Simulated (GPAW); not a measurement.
**AgAu: single point with PBE**

The system is AgAu.

```xyz
2
Lattice="2.9352 0.0000 0.0000 -1.4676 2.5419 0.0000 0.0000 0.0000 4.6969" Properties=species:S:1:pos:R:3 pbc="T T T"
Au    1.4740    0.8076   -0.0127
Ag    0.0365    0.0401    2.3651
```

The cell comes from a database or a generator and needn't be the stable form of this composition.

The cell isn't the ideal one: atoms moved at random, drawn with an rms of 0.05 Å.

```json
{
 "Program": "GPAW 26.7.0",
 "Task": "single point",
 "Functional": "PBE",
 "Potentials or basis": "GPAW PAW data sets (gpaw-data 1.2.1)",
 "Cutoff": "600 eV",
 "Basis": "pw",
 "k mesh": "10 × 10 × 6",
 "Occupations": "fermi-dirac, width 0.05 eV",
 "Spin": "no spin polarisation",
 "Maxiter": "150"
}
```

* Pressure: 3.8 GPa
* Largest force: 0.235 eV/Å
* Band gap on the k mesh: none (metal or under the smearing width)

Forces in eV/Å, atoms in the order of the input:
```
Au   0.041  0.072  0.219
Ag  -0.041 -0.072 -0.219
```

Stress tensor (GPa, compression positive):
```
3.74 0.24 0.06
0.24 2.54 0.10
0.06 0.10 5.25
```

Levels at points of the mesh, in eV from the Fermi level:
```tsv
k point	band 10	band 11	band 12	band 13	band 14	band 15	band 16	band 17	band 18	band 19
(0.00, 0.00, 0.00)	-4.09	-3.99	-3.77	-2.59	-2.36	-0.38	3.61	15.41	17.68	17.79
(0.00, 0.00, 0.50)	-4.44	-4.39	-3.19	-3.11	-2.70	-2.63	11.26	11.96	15.71	15.93
(0.00, 0.50, 0.00)	-3.44	-2.83	-2.23	-1.86	-0.02	1.49	6.32	6.98	8.88	10.21
(0.00, 0.50, 0.50)	-2.99	-2.77	-2.63	-1.85	0.67	0.90	3.32	4.81	13.16	13.73
(0.50, 0.00, 0.00)	-3.73	-2.84	-2.29	-1.85	0.23	1.30	6.64	7.60	8.48	10.22
(0.50, 0.00, 0.50)	-2.80	-2.75	-2.36	-1.86	0.43	0.64	3.47	5.09	13.14	13.69
(0.50, 0.50, 0.00)	-3.64	-2.84	-2.28	-1.86	0.14	1.37	6.52	7.38	8.62	10.24
(0.50, 0.50, 0.50)	-2.85	-2.76	-2.45	-1.85	0.51	0.73	3.42	5.00	13.10	13.62
```

Run time: 2.8 min on 1 thread of Arm Neoverse V2 (shared host), peak memory 0.37 GiB.

Caveat: with these Cu and Au data sets, volumes or pressures lay over 1.5 % or 2 GPa off other programs in two to four cells of ten. The run has no spin-orbit coupling, so splittings on Au are missing.
